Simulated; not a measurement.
# C2H6FInO: a spread of methods and bases, part 2 of 2

Gaussian basis; the settings change from run to run. Earlier steps stand in the parts before.

## 7. B3LYP/def2-SVP

This run has D4 dispersion.

Contents of in.yaml:

```yaml
crystal:
  periodic: [false, false, false]
  atoms:
    - {symbol: C, position_ang: [-1.385525, 1.968762, -0.173887]}
    - {symbol: O, position_ang: [-1.132481, 0.689187, 0.357498]}
    - {symbol: In, position_ang: [0.467476, -0.353584, -0.108241]}
    - {symbol: C, position_ang: [1.156815, -2.265150, 0.482855]}
    - {symbol: F, position_ang: [1.492313, 0.752351, -1.367873]}
    - {symbol: H, position_ang: [-0.607487, 2.315764, -0.863126]}
    - {symbol: H, position_ang: [-1.466355, 2.698198, 0.640869]}
    - {symbol: H, position_ang: [-2.339338, 1.962650, -0.714843]}
    - {symbol: H, position_ang: [1.201128, -2.315697, 1.569988]}
    - {symbol: H, position_ang: [2.146282, -2.427270, 0.059517]}
    - {symbol: H, position_ang: [0.467183, -3.025202, 0.117243]}
basis:
  gaussian: {orbitals: def2-SVP}
hamiltonian: {xc: {name: B3LYP}, dispersion: d4}
output: {forces: true}
```

The run is started by

```
> dft run in.yaml --threads 4 --pin off --events-out ev --progress --plain --max-ram 10444MiB
```

The log of the run (excerpt; [...] marks lines left out):

```text
Functional definition: B3LYP
  name "B3LYP"
  cite "Stephens, Devlin, Chabalowski & Frisch, J. Phys. Chem. 98, 11623 (1994) doi:10.1021/j100096a001"
  cite "Becke, Phys. Rev. A 38, 3098 (1988) doi:10.1103/PhysRevA.38.3098"
  cite "Lee, Yang & Parr, Phys. Rev. B 37, 785 (1988) doi:10.1103/PhysRevB.37.785"
  cite "Vosko, Wilk & Nusair, Can. J. Phys. 58, 1200 (1980) doi:10.1139/p80-159"
[...]
1200 factors; integrals over basis functions are off by at most 1.3e-3 eV
[...]
mean field -12106.68475613 eV, -444.9124585822 hartree, gradient 1.3e-5 eV, S^2 0.000000; 0 other end points of the search recorded, 0 dependent functions left out
[...]
reference -12106.68503899 eV, -444.9124689769 hartree; 28, 28 occupied and 84, 84 virtual orbitals, 1200 factors
Total energy: -12106.97817826 eV, -444.9232416465 hartree
Atom 0 at    -1.385525     1.968762    -0.173887 Å, force     0.005266    -0.242378     0.128331 eV/Å
Atom 1 at    -1.132481     0.689187     0.357498 Å, force    -0.435134     0.178386     0.183690 eV/Å
Atom 2 at     0.467476    -0.353584    -0.108241 Å, force     0.218974    -0.245112    -0.006652 eV/Å
Atom 3 at     1.156815    -2.265150     0.482855 Å, force     0.017720    -0.094784     0.040615 eV/Å
Atom 4 at     1.492313     0.752351    -1.367873 Å, force     0.209929     0.237831    -0.265081 eV/Å
Atom 5 at    -0.607487     2.315764    -0.863126 Å, force     0.219879     0.110229    -0.201642 eV/Å
Atom 6 at    -1.466355     2.698198     0.640869 Å, force    -0.047360     0.270361     0.208813 eV/Å
Atom 7 at    -2.339338     1.962650    -0.714843 Å, force    -0.292447     0.063973    -0.171739 eV/Å
Atom 8 at     1.201128    -2.315697     1.569988 Å, force     0.013557    -0.008450     0.326239 eV/Å
Atom 9 at     2.146282    -2.427270     0.059517 Å, force     0.299550    -0.047775    -0.127690 eV/Å
Atom 10 at     0.467183    -3.025202     0.117243 Å, force    -0.209934    -0.222281    -0.114884 eV/Å
Dipole moment:     0.015371    -0.512943     0.266392 e Å
```

Wall time 1.6 s (4 threads of Arm Neoverse V2, shared host).

Largest force 0.505 eV/Å, dipole 2.78 D.

## 8. r2SCAN/def2-TZVP

Options: charge -1, multiplicity 2, coordinates scaled by 1.12, D3(BJ) dispersion.

Contents of in.yaml:

```yaml
crystal:
  periodic: [false, false, false]
  atoms:
    - {symbol: C, position_ang: [-1.551788, 2.205014, -0.194753]}
    - {symbol: O, position_ang: [-1.268379, 0.771890, 0.400398]}
    - {symbol: In, position_ang: [0.523573, -0.396014, -0.121230]}
    - {symbol: C, position_ang: [1.295633, -2.536968, 0.540798]}
    - {symbol: F, position_ang: [1.671390, 0.842634, -1.532018]}
    - {symbol: H, position_ang: [-0.680386, 2.593656, -0.966701]}
    - {symbol: H, position_ang: [-1.642318, 3.021982, 0.717774]}
    - {symbol: H, position_ang: [-2.620058, 2.198168, -0.800624]}
    - {symbol: H, position_ang: [1.345263, -2.593581, 1.758386]}
    - {symbol: H, position_ang: [2.403836, -2.718542, 0.066659]}
    - {symbol: H, position_ang: [0.523245, -3.388226, 0.131312]}
basis:
  gaussian: {orbitals: def2-TZVP}
total_charge: -1
magnetization: {spin_polarized: true, initial_magnetization: 1}
hamiltonian: {xc: {name: r2SCAN}, dispersion: d3bj}
output: {forces: true}
```

The command is unchanged.

The log of the run (excerpt; [...] marks lines left out):

```text
Warning: the engine holds no damping parameters fitted to this dispersion correction and functional, so the run takes those fitted to r2scan beside the three-body term, which d3bj leaves out (hamiltonian.dispersion, under Limitations)
Functional definition: r2SCAN
  name "r2SCAN"
  cite "Furness, Kaplan, Ning, Perdew & Sun, J. Phys. Chem. Lett. 11, 8208 (2020) doi:10.1021/acs.jpclett.0c02405"
  cite "Furness, Kaplan, Ning, Perdew & Sun, J. Phys. Chem. Lett. 11, 9248 (2020) doi:10.1021/acs.jpclett.0c03077"
  parent r2scan
[...]
1319 factors; their error is unknown
[...]
mean field -12110.45088809 eV, -445.0508613788 hartree, gradient 3.8e-5 eV, S^2 0.757025; 3 other end points of the search recorded, 0 dependent functions left out
[...]
reference -12110.45091900 eV, -445.0508625148 hartree; 29, 28 occupied and 181, 182 virtual orbitals, 1319 factors
Total energy: -12110.49756653 eV, -445.0525767799 hartree
Atom 0 at    -1.551788     2.205014    -0.194753 Å, force     0.136421    -0.662899     0.272303 eV/Å
Atom 1 at    -1.268379     0.771890     0.400398 Å, force    -0.426833     3.283700    -1.506792 eV/Å
Atom 2 at     0.523573    -0.396014    -0.121230 Å, force    -0.027219     1.161536    -0.612497 eV/Å
Atom 3 at     1.295633    -2.536968     0.540798 Å, force     0.811978    -2.217751     0.659389 eV/Å
Atom 4 at     1.671390     0.842634    -1.532018 Å, force    -0.450954    -0.604687     0.618166 eV/Å
Atom 5 at    -0.680386     2.593656    -0.966701 Å, force    -2.025040    -1.107356     1.904508 eV/Å
Atom 6 at    -1.642318     3.021982     0.717774 Å, force     0.208312    -1.965181    -2.136459 eV/Å
Atom 7 at    -2.620058     2.198168    -0.800624 Å, force     2.520631    -0.016880     1.454427 eV/Å
Atom 8 at     1.345263    -2.593581     1.758386 Å, force    -0.051149     0.004319    -2.809354 eV/Å
Atom 9 at     2.403836    -2.718542     0.066659 Å, force    -2.556126     0.270687     1.170957 eV/Å
Atom 10 at     0.523245    -3.388226     0.131312 Å, force     1.859978     1.854512     0.985354 eV/Å
Dipole moment:    -0.102631    -0.224449     0.188737 e Å
```

Wall time 9.5 s (4 threads of Arm Neoverse V2, shared host).

Largest force 3.638 eV/Å, ⟨S²⟩ 0.757.

## 9. CAM-B3LYP/ANO-RCC-VTZP

Options: high accuracy, the search for lower states set to full.

Contents of in.yaml:

```yaml
crystal:
  periodic: [false, false, false]
  atoms:
    - {symbol: C, position_ang: [-1.385525, 1.968762, -0.173887]}
    - {symbol: O, position_ang: [-1.132481, 0.689187, 0.357498]}
    - {symbol: In, position_ang: [0.467476, -0.353584, -0.108241]}
    - {symbol: C, position_ang: [1.156815, -2.265150, 0.482855]}
    - {symbol: F, position_ang: [1.492313, 0.752351, -1.367873]}
    - {symbol: H, position_ang: [-0.607487, 2.315764, -0.863126]}
    - {symbol: H, position_ang: [-1.466355, 2.698198, 0.640869]}
    - {symbol: H, position_ang: [-2.339338, 1.962650, -0.714843]}
    - {symbol: H, position_ang: [1.201128, -2.315697, 1.569988]}
    - {symbol: H, position_ang: [2.146282, -2.427270, 0.059517]}
    - {symbol: H, position_ang: [0.467183, -3.025202, 0.117243]}
basis:
  gaussian: {orbitals: ANO-RCC-VTZP}
hamiltonian: {xc: {name: CAM-B3LYP}}
accuracy: high
scf: {lower_state_search: full}
output: {forces: true}
```

Same command.

The log of the run (excerpt; [...] marks lines left out):

```text
Functional definition: CAM-B3LYP
  name "CAM-B3LYP"
  cite "Yanai, Tew & Handy, Chem. Phys. Lett. 393, 51 (2004) doi:10.1016/j.cplett.2004.06.011"
  cite "Iikura, Tsuneda, Yanai & Hirao, J. Chem. Phys. 115, 3540 (2001) doi:10.1063/1.1383587"
  cite "Becke, Phys. Rev. A 38, 3098 (1988) doi:10.1103/PhysRevA.38.3098"
  cite "Lee, Yang & Parr, Phys. Rev. B 37, 785 (1988) doi:10.1103/PhysRevB.37.785"
  cite "Vosko, Wilk & Nusair, Can. J. Phys. 58, 1200 (1980) doi:10.1139/p80-159"
[...]
  # Exact exchange under (alpha + beta erf(omega r))/r, Becke's under what is left of 1/r.
[...]
5286 factors; integrals over basis functions are off by at most 4.8e-9 eV
816 factors; integrals over basis functions are off by at most 1.7e-9 eV
[...]
Atom 1 at    -1.132481     0.689187     0.357498 Å, force     0.137287    -0.134659    -0.015142 eV/Å
Atom 2 at     0.467476    -0.353584    -0.108241 Å, force    -0.061752    -0.020762     0.050831 eV/Å
Atom 3 at     1.156815    -2.265150     0.482855 Å, force     0.032865    -0.079380     0.021471 eV/Å
Atom 4 at     1.492313     0.752351    -1.367873 Å, force    -0.004844     0.014870    -0.004910 eV/Å
Atom 5 at    -0.607487     2.315764    -0.863126 Å, force    -0.074729    -0.059643     0.080375 eV/Å
Atom 6 at    -1.466355     2.698198     0.640869 Å, force     0.010989    -0.097043    -0.092339 eV/Å
Atom 7 at    -2.339338     1.962650    -0.714843 Å, force     0.114782    -0.009580     0.068881 eV/Å
Atom 8 at     1.201128    -2.315697     1.569988 Å, force    -0.000143    -0.005617    -0.125244 eV/Å
Atom 9 at     2.146282    -2.427270     0.059517 Å, force    -0.111733     0.002450     0.055722 eV/Å
Atom 10 at     0.467183    -3.025202     0.117243 Å, force     0.086567     0.076760     0.046178 eV/Å
Dipole moment:     0.002803    -0.562380     0.301921 e Å
```

Run time: 5.2 min. Hardware: 4 threads of Arm Neoverse V2, shared host; peak memory 3.8 GiB.

Largest force 0.349 eV/Å, dipole 3.07 D.

## 10. wB97X/def2-SVPD

This run has multiplicity 3.

Changes to in.yaml since step 9:

```diff
@@ -15,6 +15,5 @@
 basis:
-  gaussian: {orbitals: ANO-RCC-VTZP}
-hamiltonian: {xc: {name: CAM-B3LYP}}
-accuracy: high
-scf: {lower_state_search: full}
+  gaussian: {orbitals: def2-SVPD}
+magnetization: {spin_polarized: true, initial_magnetization: 2}
+hamiltonian: {xc: {name: wB97X}}
 output: {forces: true}
```

The command is unchanged.

The log of the run (excerpt; [...] marks lines left out):

```text
Functional definition: wB97X
  name "wB97X"
  cite "Chai & Head-Gordon, J. Chem. Phys. 128, 084106 (2008) doi:10.1063/1.2834918"
  cite "Becke, J. Chem. Phys. 107, 8554 (1997) doi:10.1063/1.475007"
[...]
  # The coefficients of nought are those of the uniform gas.
[...]
      + exact_x_lr(omega)
[...]
      + integral(e_c_pw_opposite_spin*poly(b97_u_opposite, 1, cos1, cos2, cos3, cos4))
1458 factors; their error is unknown
584 factors; integrals over basis functions are off by at most 1.2e-5 eV
[...]
mean field -12099.78752048 eV, -444.6589898469 hartree, gradient 1.4e-5 eV, S^2 2.010656; 4 other end points of the search recorded, 0 dependent functions left out
[...]
reference -12099.78751179 eV, -444.6589895278 hartree; 29, 27 occupied and 137, 139 virtual orbitals, 1458 factors
Total energy: -12099.78751179 eV, -444.6589895278 hartree
[...]
Atom 1 at    -1.132481     0.689187     0.357498 Å, force    -5.387932     4.398844     1.085268 eV/Å
Atom 2 at     0.467476    -0.353584    -0.108241 Å, force     3.759565    -3.041837    -0.771959 eV/Å
Atom 3 at     1.156815    -2.265150     0.482855 Å, force     0.452103    -0.960357     0.235068 eV/Å
Atom 4 at     1.492313     0.752351    -1.367873 Å, force     0.774312     0.944660    -1.011905 eV/Å
Atom 5 at    -0.607487     2.315764    -0.863126 Å, force     0.333893    -0.256202    -0.077098 eV/Å
Atom 6 at    -1.466355     2.698198     0.640869 Å, force    -0.315100    -0.051674     0.460509 eV/Å
Atom 7 at    -2.339338     1.962650    -0.714843 Å, force    -0.488224    -0.197985     0.191060 eV/Å
Atom 8 at     1.201128    -2.315697     1.569988 Å, force     0.034113    -0.066141     0.392587 eV/Å
Atom 9 at     2.146282    -2.427270     0.059517 Å, force     0.389826    -0.145708    -0.123705 eV/Å
Atom 10 at     0.467183    -3.025202     0.117243 Å, force    -0.227252    -0.318633    -0.113969 eV/Å
Dipole moment:    -0.937501     0.465045     0.350997 e Å
```

Wall time 36 s (4 threads of Arm Neoverse V2, shared host); peak memory 1.2 GiB.

Largest force 7.040 eV/Å, dipole 5.30 D, ⟨S²⟩ 2.011.

## 11. All runs side by side

```
                 level  charge  multiplicity              geometry  functions  energy (eV)     time
      B97M-V/def2-TZVP       0             1               relaxed        210   -12112.011     12 s
      B97/x2c-TZVPPall       0             1               relaxed        268  -166970.350    4.9 s
        BLYP/def2-SVPD       0             1  shaken, point charge        166   -12102.579    4.1 s
    r2SCAN50/def2-SVPD       0             3               relaxed        166   -12095.512     49 s
      revPBE/def2-TZVP       0             3               relaxed        210   -12108.201     19 s
        B3LYP/def2-SVP       0             1               relaxed        112   -12106.978    1.6 s
      r2SCAN/def2-TZVP      -1             2                scaled        210   -12110.498    9.5 s
CAM-B3LYP/ANO-RCC-VTZP       0             1               relaxed        272  -166979.028  5.2 min
       wB97X/def2-SVPD       0             3               relaxed        166   -12099.788     36 s
```

## 12. Summary of results

What follows sums up all 2 parts.

| quantity | value |
| --- | --- |
| runs | 9 |
| quickest | B3LYP/def2-SVP, 1.6 s |
| slowest | CAM-B3LYP/ANO-RCC-VTZP, 5.2 min |
| spread of total energies, same state and geometry | 154872.0 eV |
| dipole, same state and geometry | 2.78 to 3.07 D |

CAM-B3LYP/ANO-RCC-VTZP took 189 times as long as B3LYP/def2-SVP. The jobs differ in tasks and options as well as level. Total energies at one charge and spin differ by 154872 eV between levels, so only differences within one level mean anything. Some of these runs are scalar-relativistic and others not, which shifts the totals of all-electron atoms past neon by eV; core potentials, where a basis has them, take the core out of the total altogether. At the PBE0-D4/def2-TZVP geometry and in the same state, runs without warnings or point charges leave forces up to 0.50 eV/Å (B3LYP/def2-SVP).
